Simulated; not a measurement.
**CdTe: a line through an energy map**

One line of a two-coordinate grid on CdTe (P3_121, No. 152; 6 atoms in the cell): strain +e along x and -e along y is varied, at engineering shear strain xy = −5.3 %.

Computed with an electronic-structure code (DFT PBEsol, scalar-relativistic, plane waves, PAW, unless a step's input says otherwise).

## Step 1: The starting structure

Symmetry: P3_121, No. 152, trigonal system. The conventional cell has a = 4.523 Å, b = 4.523 Å, c = 10.267 Å, α = 90.00°, β = 90.00°, γ = 120.00°. Cd (site symmetry 2) is surrounded by 4 Te at 2.83 to 2.84 Å. Te (site symmetry 2) is surrounded by 4 Cd at 2.83 to 2.84 Å.

Coordinates:

```cif
data_structure
_symmetry_space_group_name_H-M 'P 1'
_symmetry_Int_Tables_number 1
_cell_length_a 4.5226
_cell_length_b 4.5226
_cell_length_c 10.2672
_cell_angle_alpha 90.000
_cell_angle_beta 90.000
_cell_angle_gamma 120.000
_cell_volume 181.87
loop_
_atom_site_label
_atom_site_type_symbol
_atom_site_fract_x
_atom_site_fract_y
_atom_site_fract_z
_atom_site_occupancy
Cd1 Cd 0.00000 0.49414 0.66667 1
Cd2 Cd 0.50586 0.50586 0.00000 1
Cd3 Cd 0.49414 0.00000 0.33333 1
Te1 Te 0.00000 0.49712 0.16667 1
Te2 Te 0.50288 0.50288 0.50000 1
Te3 Te 0.49712 0.00000 0.83333 1
```

It goes back to an entry of the Materials Project, which need not be the stable form.

This cell was relaxed beforehand with the same method: volume 30.31 Å³/atom, gap on the mesh 0.10 eV.

## Step 2: What is varied

The energy is mapped over two homogeneous strains (x along [1 0 0], y along [1 2 0], z along [0 0 1] of the conventional cell).

First coordinate, engineering shear strain xy: 7 values from −8.0 %. Second coordinate, strain +e along x and -e along y: 7 values from −11.0 %.

Nothing else is relaxed (fractional coordinates fixed). Energies count from the relaxed crystal. Points are written as (first, second).

## Step 3: Grid point (−5.3 %, −11.0 %)

The input, input.yaml:

```yaml
crystal:
  lattice:
    - [4.0251136208, -0.1205272786, 0.0]
    - [-2.1169364956, 4.407785235, 0.0]
    - [0.0, 0.0, 10.2671964247]
  atoms:
    - { symbol: Cd, position: [0.0, 0.494140096, 0.6666666667] }
    - { symbol: Cd, position: [0.505859904, 0.505859904, 0.0] }
    - { symbol: Cd, position: [0.494140096, 0.0, 0.3333333333] }
    - { symbol: Te, position: [0.0, 0.4971164622, 0.1666666667] }
    - { symbol: Te, position: [0.5028835378, 0.5028835378, 0.5] }
    - { symbol: Te, position: [0.4971164622, 0.0, 0.8333333333] }
basis:
  ecutwfc: 420
kpoints:
  mp_grid: { grid: [9, 9, 4] }
hamiltonian:
  xc: pbesol
  pseudopotentials: { kind: paw, paw: { folder: soft_1 } }
scf:
  occupations: { method: gaussian, width: 0.03 }
output:
  forces: true
  stress: true
  eigenvalues: true
  write_density: true
  write_potential: true
  elf: true
  volumetric_format: npy
```

Run with:

```bash
> dft run input.yaml --threads 4 --pin off --max-ram 8192MiB --backend cpu --events-out ev --progress --plain --runs-dir out
```

Log, shortened:

```text
Warning: <dir> the record states the generating functional pbe (its physics header spells it `PBE`), which answers neither for hamiltonian.xc's functional nor for the pbesol family's — results may be inconsistent (PPs are generated against a specific XC)
[...]
Warning: RAYON_NUM_THREADS=4 ignored (pool sized by the plan → 4); use --threads N
[...]
Pseudopotentials: kind: paw
Pseudopotential: Cd, paw, valence charge 20, recommended cutoff 420 eV (normal), <dir>
Pseudopotential: Te, paw, valence charge 16, recommended cutoff 420 eV (normal), <dir>
Functional definition: PBEsol
[...]
Crystal: 6 atoms, lattice volume = 179.539 Å³
Basis set: ecut = 420 eV, 3499 PW (Γ), exchange–correlation on 54×72×144 points (8 copies of the dense FFT grid, shifted against one another)
Bands: 65, of which v1, the nominal top of the filled ones, is band 54 counted from 1 (53 counted from 0)
Symmetry: 1 space group operations
Space group: P1 (ITA 1), of the structure as read, at distance tolerance 5.6e-5 Å
k-points: 163 of 324 (time reversal used)
[...]
SCF iter   1: F=—  HF=-45258.302366 eV  |F-HF|=—  |Δ(HF+E_count)|=         —  Δρ=2.11e-2  dr2=6.98e-1  ethr=3.10e-3  ⟨swp⟩=7.9  Hψ=42312  notcnv=0  defer=42
[...]
SCF iter  12: F=-45258.140216 eV  HF=-45258.140216 eV  |F-HF|=3.65e-8  |Δ(HF+E_count)|=   5.04e-9  Δρ=2.13e-6  dr2=4.42e-8  ethr=9.26e-11  ⟨swp⟩=8.2  Hψ=60400  notcnv=0
[...]
SCF converged after 12 iterations
Free energy (F): -45258.140216 eV
[...]
E sigma→0 (E₀):  -45258.140139 eV
Entropy (-TS):   -0.000154 eV (-0.026 meV/atom)
Fermi energy:    9.724023 eV
[...]
--- Forces (eV/Å), atoms counted from 1 ---
  atom   1  Cd    -0.03802446    -0.01258241     1.42067435
  atom   2  Cd    -0.01366732     0.02791619    -1.58005836
  atom   3  Cd    -0.01009216    -0.00330208     0.16234024
  atom   4  Te     0.01665816    -0.00101868     1.27952317
  atom   5  Te     0.04980776     0.00480411    -1.45018098
  atom   6  Te    -0.00468173    -0.01581742     0.16768746
[...]
--- Stress (GPa, compression-positive) ---
        9.077369       0.508565      -0.060071
        0.508565      -5.256711      -0.115097
       -0.060071      -0.115097       2.356684
  P = ⅓ Tr σ = 2.0591 GPa (20.591 kbar)
--- Band table (eV; the first three rows and the last of 163) ---
[...]
```

It took 75 s on 4 threads of Arm Neoverse V1, shared host; peak memory 1.4 GiB.

Density in a lattice plane of the grid's cell (edges 4.03 and 10.27 Å, at 0.494 of the third edge), which holds Cd and Te.

Ten even steps from '0' (0.03 e/Å³) to '9' (24.39 e/Å³):
```
0000131000
0000000000
0000000000
0000000000
0000000000
6300000003
9400000004
1000000000
0000121000
0000373000
0000121000
0000000000
0000000000
0000000000
0000000000
4200000002
6300000003
1000000000
0000131000
0000595000
```
Columns run along the first of these edges and rows up along the second, over one cell in 10 and 20 even steps from the bottom left corner. Atoms in the plane (fractional): Cd at (0.00, 0.67), Cd at (0.51, 0.00), Te at (0.00, 0.17), Te at (0.50, 0.50).

ELF in the same plane.

Ten even steps from ' ' (0.04) to '@' (0.95):
```
    ..::==++==::..  
      ....::....    
          ..        
......          ....
::::....      ....::
##++::....  ....::++
@@**::::--==--::::**
--::::++++++++==::::
..::++++::..::++++::
..--**--      ==**--
  ::**++::..::++**::
    --**++++++**--  
      ..--==--..    
++++--..      ..--++
==++**==..  ..==**++
  ..==**::  ::**==..
    ==**--..--**==  
::--++--..::..==++--
++**--::--++--::--++
::::..--**@@**--..::
```
Columns run along the first of these edges and rows up along the second, over one cell in 10 and 20 even steps from the bottom left corner. Atoms in the plane (fractional): Cd at (0.00, 0.67), Cd at (0.51, 0.00), Te at (0.00, 0.17), Te at (0.50, 0.50).

Both are smooth fields of the valence electrons: close to the nuclei they are not physical.

Maxima of ELF outside the ion cores: 0.74 beside Te, off the lines to its neighbours, 1.3 Å from Te.

Energy on the map's scale: 144 meV/atom.

## Step 4: Grid point (−5.3 %, −7.3 %)

Edit input.yaml of step 3 so:

```diff
@@ -2,4 +2,4 @@
   lattice:
-    - [4.0251136208, -0.1205272786, 0.0]
-    - [-2.1169364956, 4.407785235, 0.0]
+    - [4.1910930252, -0.1205272786, 0.0]
+    - [-2.1999261978, 4.2640428543, 0.0]
     - [0.0, 0.0, 10.2671964247]
```

Run with:

```bash
> dft run input.yaml --threads 4 --pin off --max-ram 8192MiB --backend cpu --events-out ev --progress --plain --runs-dir out
```

Log:

```text
Warning: <dir> the record states the generating functional pbe (its physics header spells it `PBE`), which answers neither for hamiltonian.xc's functional nor for the pbesol family's — results may be inconsistent (PPs are generated against a specific XC)
Warning: <dir> the record states the generating functional pbe (its physics header spells it `PBE`), which answers neither for hamiltonian.xc's functional nor for the pbesol family's — results may be inconsistent (PPs are generated against a specific XC)
Warning: RAYON_NUM_THREADS=4 ignored (pool sized by the plan → 4); use --threads N
Engine: dft, aarch64-unknown-linux-gnu
[... 4 set-up lines as earlier in the session ...]
  exchange = pbesol_x
  correlation = pbesol_c
Crystal: 6 atoms, lattice volume = 180.763 Å³
Basis set: ecut = 420 eV, 3491 PW (Γ), exchange–correlation on 60×72×144 points (8 copies of the dense FFT grid, shifted against one another)
Bands: 65, of which v1, the nominal top of the filled ones, is band 54 counted from 1 (53 counted from 0)
[... 1 set-up line as earlier in the session ...]
Space group: P1 (ITA 1), of the structure as read, at distance tolerance 5.7e-5 Å
k-points: 163 of 324 (time reversal used)
Non-local potential: Cd, projectors of the file, l = 0: 3, l = 1: 2, l = 2: 2, l = 3: 1
Non-local potential: Te, projectors of the file, l = 0: 2, l = 1: 2, l = 2: 2, l = 3: 1
PAW form: soft (Blöchl's): semilocal exchange-correlation on the pseudo side does not see the compensation charge
PAW frozen core: Cd, regenerated for the run's functional, and the local potential with it (the file was generated under x = pbe(κ = 0.804, μ = 0.2195149727645171), c = pbe(β = 0.06672455060314922))
PAW frozen core: Te, regenerated for the run's functional, and the local potential with it (the file was generated under x = pbe(κ = 0.804, μ = 0.2195149727645171), c = pbe(β = 0.06672455060314922))
PAW one-centre angular grid: Cd, 590 points (default); XC on 64 Gauss nodes
PAW one-centre angular grid: Te, 590 points (default); XC on 64 Gauss nodes
Initial density: superposition of atomic densities (chi_scale 0.1, normalization cell, long waves kept (reshape's long-wave potential 0.00 eV rms))
Initial wavefunctions: pseudopotential atomic-orbital guess
Functional: x = pbesol(κ = 0.804, μ = 0.12345679012345678), c = pbesol(β = 0.046)
SCF iter   1: F=—  HF=-45258.772993 eV  |F-HF|=—  |Δ(HF+E_count)|=         —  Δρ=2.09e-2  dr2=6.29e-1  ethr=3.10e-3  ⟨swp⟩=7.9  Hψ=42101  notcnv=0  defer=39
preconditioner: auto → Resta (q_TF=auto, 2.504 Å⁻¹)  ε∞=4.2  [insulator: Δε(μ)=0.107 eV  Ē_g=11.276 eV  σ=0.030 eV  W_gap=0.99  n_scr=46 (ndim 8)  ℏωp=20.3 eV  f_vac=0.032  D(μ)=0.02/eV (n_scr^D=0)  ε∞_Penn≈4.2]
SCF iter   2: F=—  HF=-45258.637880 eV  |F-HF|=—  |Δ(HF+E_count)|=   1.35e-1  Δρ=1.04e-2  dr2=1.58e-1  ethr=5.83e-4  ⟨swp⟩=2.6  Hψ=17531  notcnv=0  defer=747
SCF iter   3: F=—  HF=-45258.629712 eV  |F-HF|=—  |Δ(HF+E_count)|=   8.17e-3  Δρ=3.73e-3  dr2=1.96e-2  ethr=1.46e-4  ⟨swp⟩=3.1  Hψ=17676  notcnv=0  defer=747
SCF iter   4: F=—  HF=-45258.627401 eV  |F-HF|=—  |Δ(HF+E_count)|=   2.31e-3  Δρ=7.03e-4  dr2=9.82e-4  ethr=1.82e-5  ⟨swp⟩=2.0  Hψ=18183  notcnv=0  defer=747
SCF iter   5: F=—  HF=-45258.627460 eV  |F-HF|=—  |Δ(HF+E_count)|=   5.86e-5  Δρ=2.46e-4  dr2=1.06e-4  ethr=9.09e-7  ⟨swp⟩=2.0  Hψ=17672  notcnv=0  defer=747
SCF iter   6: F=—  HF=-45258.627540 eV  |F-HF|=—  |Δ(HF+E_count)|=   8.05e-5  Δρ=6.51e-5  dr2=9.63e-6  ethr=9.83e-8  ⟨swp⟩=2.0  Hψ=13976  notcnv=0  defer=747
SCF iter   7: F=—  HF=-45258.627697 eV  |F-HF|=—  |Δ(HF+E_count)|=   1.56e-4  Δρ=2.95e-5  dr2=1.42e-6  ethr=8.92e-9  ⟨swp⟩=2.0  Hψ=18781  notcnv=0  defer=747
SCF iter   8: F=—  HF=-45258.627697 eV  |F-HF|=—  |Δ(HF+E_count)|=   2.12e-7  Δρ=8.22e-6  dr2=1.57e-7  ethr=1.31e-9  ⟨swp⟩=2.0  Hψ=18661  notcnv=0  defer=747
SCF iter   9: F=-45258.627697 eV  HF=-45258.627697 eV  |F-HF|=2.07e-8  |Δ(HF+E_count)|=   4.77e-8  Δρ=2.84e-6  dr2=3.34e-8  ethr=9.26e-11  ⟨swp⟩=17.6  Hψ=81873  notcnv=0
SCF 1 converged in 9 iterations: F = -45258.627697 eV  dr2 = 3.34e-8
SCF converged after 9 iterations
Free energy (F): -45258.627697 eV
Harris-Foulkes:  -45258.627697 eV  (|F-HF|=2.07e-8)
Internal energy: -45258.627621 eV  (E = F + TS)
E sigma→0 (E₀):  -45258.627659 eV
Entropy (-TS):   -0.000076 eV (-0.013 meV/atom)
Fermi energy:    9.257077 eV
--- Per-component energies (eV) ---
  E_band       = -2212.815488
  E_kinetic    = 1841.125182
  E_local      = -15950.037552  (includes V_loc(G=0)·N_el)
  E_nonlocal   = 575.148980
  E_hartree    = 7538.959026
  E_xc         = -830.748292
  E_vxc        = -892.525089  (∫ρ·V_xc dr)
  E_paw        = -25872.785874  (= ΣΔE_a)
  E_vpaw       = -2864.446728  (= ΣTr[D̂ρ^β])
  E_aug_tail   = 0.001224  (compensation charges beyond the density's cutoff)
  E_ewald      = -12562.440632
  E_core_change = 2.150316  (= ΣΔE_core)
  E_smearing   = -0.000076  (= −TS)
  E_closure    = -0.000000  (closes the sum)
  Σ components = -45258.627697   (vs F -45258.627697, Δ=0.00e0)
--- Forces (eV/Å), atoms counted from 1 ---
  atom   1  Cd    -0.02355988     0.00011493     0.78111858
  atom   2  Cd    -0.00840666     0.01425055    -0.98318518
  atom   3  Cd    -0.00869203    -0.00145278     0.20463651
  atom   4  Te     0.01043935     0.00603090     0.69942758
  atom   5  Te     0.03505621    -0.00355469    -0.90138630
  atom   6  Te    -0.00483723    -0.01538900     0.19938579
  max |Σ_I F_I| component: 3.02e-6 eV/Å
--- Stress (GPa, compression-positive) ---
        5.201234       0.801700      -0.049117
        0.801700      -3.507063      -0.081496
       -0.049117      -0.081496       1.046654
  P = ⅓ Tr σ = 0.9136 GPa (9.136 kbar)
--- Band table (eV; the first three rows and the last of 163) ---
  k-point 0: bands = ["-93.2640", "-93.1481", "-93.0680", "-54.3700", "-54.3449", "-54.3389", "-54.2441", "-54.2353", "-54.2301", "-54.1650", "-54.1561", "-54.1477", "-27.2425", "-27.2308", "-27.2062", "-27.1976", "-27.1846", "-27.1327", "-27.1224", "-27.0925", "-27.0768", "-27.0651", "-26.9143", "-26.9107", "-26.8656", "-26.8320", "-26.8254", "-2.6736", "-2.0651", "-1.7020", "0.4786", "0.5314", "0.5828", "0.6682", "0.7076", "0.7247", "0.7494", "0.7644", "0.7964", "0.8173", "0.8364", "0.8764", "0.9200", "1.0072", "1.0222", "4.8237", "5.2276", "7.0480", "8.1899", "8.4173", "8.5288", "8.8572", "9.0650", "9.1244", "9.2095", "11.0427", "11.9358", "13.2006", "13.4417", "13.7213", "14.4647", "14.8837", "15.0789", "15.1212", "15.8705"]
  k-point 1: bands = ["-93.2640", "-93.1481", "-93.0680", "-54.3700", "-54.3449", "-54.3389", "-54.2441", "-54.2353", "-54.2301", "-54.1650", "-54.1561", "-54.1477", "-27.2425", "-27.2308", "-27.2062", "-27.1976", "-27.1846", "-27.1327", "-27.1224", "-27.0925", "-27.0768", "-27.0651", "-26.9143", "-26.9107", "-26.8656", "-26.8320", "-26.8254", "-2.6350", "-2.1811", "-1.6193", "0.4510", "0.5756", "0.5776", "0.6714", "0.6950", "0.7198", "0.7482", "0.7672", "0.7966", "0.8157", "0.8292", "0.8715", "0.9195", "0.9925", "1.0724", "4.3477", "5.9505", "7.1542", "7.8936", "8.0628", "8.3230", "8.6645", "9.0228", "9.2271", "10.0182", "11.0165", "11.8173", "12.9570", "13.6423", "13.8792", "14.4961", "14.7147", "14.8540", "15.3375", "15.7928"]
  k-point 2: bands = ["-93.2640", "-93.1481", "-93.0680", "-54.3700", "-54.3449", "-54.3389", "-54.2441", "-54.2353", "-54.2301", "-54.1650", "-54.1561", "-54.1477", "-27.2425", "-27.2308", "-27.2062", "-27.1976", "-27.1846", "-27.1327", "-27.1224", "-27.0925", "-27.0768", "-27.0651", "-26.9143", "-26.9107", "-26.8656", "-26.8320", "-26.8254", "-2.5794", "-2.2916", "-1.5590", "0.4353", "0.5705", "0.6242", "0.6680", "0.6745", "0.7148", "0.7471", "0.7695", "0.7970", "0.8151", "0.8238", "0.8666", "0.9190", "0.9892", "1.1101", "4.1096", "6.8369", "7.1238", "7.4321", "7.4854", "8.3426", "8.6466", "9.1449", "9.2773", "10.5731", "10.8762", "11.6929", "12.8202", "13.6113", "14.2268", "14.2658", "14.6345", "15.1803", "15.4525", "15.5187"]
  k-point 162: bands = ["-93.2640", "-93.1481", "-93.0680", "-54.3701", "-54.3449", "-54.3389", "-54.2443", "-54.2352", "-54.2301", "-54.1652", "-54.1561", "-54.1477", "-27.2430", "-27.2302", "-27.2044", "-27.1978", "-27.1847", "-27.1330", "-27.1220", "-27.0909", "-27.0771", "-27.0649", "-26.9144", "-26.9104", "-26.8658", "-26.8324", "-26.8237", "-2.0813", "-1.8649", "-1.4535", "0.5474", "0.6056", "0.6472", "0.6926", "0.7469", "0.7675", "0.7827", "0.8350", "0.8574", "0.8701", "0.8871", "0.8986", "1.0968", "1.2516", "1.4787", "4.3396", "4.6587", "5.5331", "6.3443", "6.7413", "7.1269", "7.5825", "7.6895", "8.1284", "10.5628", "10.9201", "11.4798", "12.0819", "12.6365", "13.5624", "13.8964", "14.8648", "15.4029", "15.7702", "16.0575"]
```

Run time: 68 s. Hardware: 4 threads of Arm Neoverse V1, shared host; peak memory 1.4 GiB.

Density in a lattice plane of the grid's cell (edges 4.19 and 10.27 Å, at 0.494 of the third edge), which holds Cd and Te.

Ten even steps from '0' (0.03 e/Å³) to '9' (24.79 e/Å³):
```
0000131000
0000000000
0000000000
0000000000
0000000000
6300000003
9400000004
1000000000
0000121000
0000373000
0000121000
0000000000
0000000000
0000000000
0000000000
4200000002
6200000003
1000000000
0000131000
0000595000
```
Columns run along the first of these edges and rows up along the second, over one cell in 10 and 20 even steps from the bottom left corner. Atoms in the plane (fractional): Cd at (1.00, 0.67), Cd at (0.51, 0.00), Te at (0.00, 0.17), Te at (0.50, 0.50).

ELF in the same plane.

Ten even steps from '0' (0.03) to '9' (0.95):
```
0012353210
0001121100
0000111000
1110000011
2211000112
7521101125
9622444226
3225555522
1255212551
1364000462
0255212551
0035555530
1001343100
5530000135
4564000455
0146202641
0046213640
2363121363
5632353246
2212696212
```
Columns run along the first of these edges and rows up along the second, over one cell in 10 and 20 even steps from the bottom left corner. Atoms in the plane (fractional): Cd at (1.00, 0.67), Cd at (0.51, 0.00), Te at (0.00, 0.17), Te at (0.50, 0.50).

Both are smooth fields of the valence electrons: close to the nuclei they are not physical.

Maxima of ELF outside the ion cores: 0.74 beside Te, off the lines to its neighbours, 1.3 Å from Te.

That is 63 meV/atom from the zero.

## Step 5: Grid point (−5.3 %, −3.7 %)

Edit input.yaml of step 4 so:

```diff
@@ -2,4 +2,4 @@
   lattice:
-    - [4.1910930252, -0.1205272786, 0.0]
-    - [-2.1999261978, 4.2640428543, 0.0]
+    - [4.3566201696, -0.1205272786, 0.0]
+    - [-2.28268977, 4.1206921422, 0.0]
     - [0.0, 0.0, 10.2671964247]
@@ -25,5 +25 @@
   eigenvalues: true
-  write_density: true
-  write_potential: true
-  elf: true
-  volumetric_format: npy
```

Run with:

```bash
> dft run input.yaml --threads 4 --pin off --max-ram 8192MiB --backend cpu --events-out ev --progress --plain --runs-dir out
```

Log, shortened:

```text
[...]
SCF converged after 11 iterations
Free energy (F): -45258.890062 eV
[...]
E sigma→0 (E₀):  -45258.890028 eV
Entropy (-TS):   -0.000068 eV (-0.011 meV/atom)
Fermi energy:    9.153302 eV
[...]
--- Forces (eV/Å), atoms counted from 1 ---
  atom   1  Cd    -0.01065265     0.00627573     0.26092743
  atom   2  Cd    -0.00360316     0.00622429    -0.51302720
  atom   3  Cd    -0.00557551     0.00108120     0.25227467
  atom   4  Te     0.00330133     0.00557013     0.23332076
  atom   5  Te     0.02075712    -0.00523528    -0.47136838
  atom   6  Te    -0.00422726    -0.01391610     0.23787070
[...]
--- Stress (GPa, compression-positive) ---
        2.218027       1.087173      -0.041191
        1.087173      -1.695255      -0.045175
       -0.041191      -0.045175       0.318621
  P = ⅓ Tr σ = 0.2805 GPa (2.805 kbar)
--- Band table (eV; the first three rows and the last of 163) ---
[...]
```

It took 48 s on 4 threads of Arm Neoverse V1, shared host; peak memory 1.4 GiB.

On the map this point reads 19 meV/atom.

## Step 6: The run at (−5.3 %, 0.0 %)

Edit input.yaml of step 5 so:

```diff
@@ -2,4 +2,4 @@
   lattice:
-    - [4.3566201696, -0.1205272786, 0.0]
-    - [-2.28268977, 4.1206921422, 0.0]
+    - [4.522599574, -0.1205272786, 0.0]
+    - [-2.3656794721, 3.9769497615, 0.0]
     - [0.0, 0.0, 10.2671964247]
@@ -25 +25,5 @@
   eigenvalues: true
+  write_density: true
+  write_potential: true
+  elf: true
+  volumetric_format: npy
```

Run with:

```bash
> dft run input.yaml --threads 4 --pin off --max-ram 8192MiB --backend cpu --events-out ev --progress --plain --runs-dir out
```

Log, shortened:

```text
[...]
SCF converged after 8 iterations
Free energy (F): -45258.965239 eV
[...]
E sigma→0 (E₀):  -45258.965229 eV
Entropy (-TS):   -0.000021 eV (-0.003 meV/atom)
Fermi energy:    9.140506 eV
[...]
--- Forces (eV/Å), atoms counted from 1 ---
  atom   1  Cd    -0.00013106     0.00694771    -0.17210888
  atom   2  Cd     0.00044785     0.00302802    -0.13539061
  atom   3  Cd    -0.00007613     0.00428824     0.30747589
  atom   4  Te    -0.00488047    -0.00138905    -0.15510980
  atom   5  Te     0.00692620    -0.00115663    -0.12599471
  atom   6  Te    -0.00228626    -0.01171820     0.28112894
[...]
--- Stress (GPa, compression-positive) ---
       -0.006920       1.358418      -0.034277
        1.358418       0.188146      -0.002436
       -0.034277      -0.002436       0.107133
  P = ⅓ Tr σ = 0.0961 GPa (0.961 kbar)
--- Band table (eV; the first three rows and the last of 163) ---
[...]
```

It took 68 s on 4 threads of Arm Neoverse V1, shared host; peak memory 1.4 GiB.

Energy on the map's scale: 7 meV/atom.

(Part 1 of 2 ends here.)
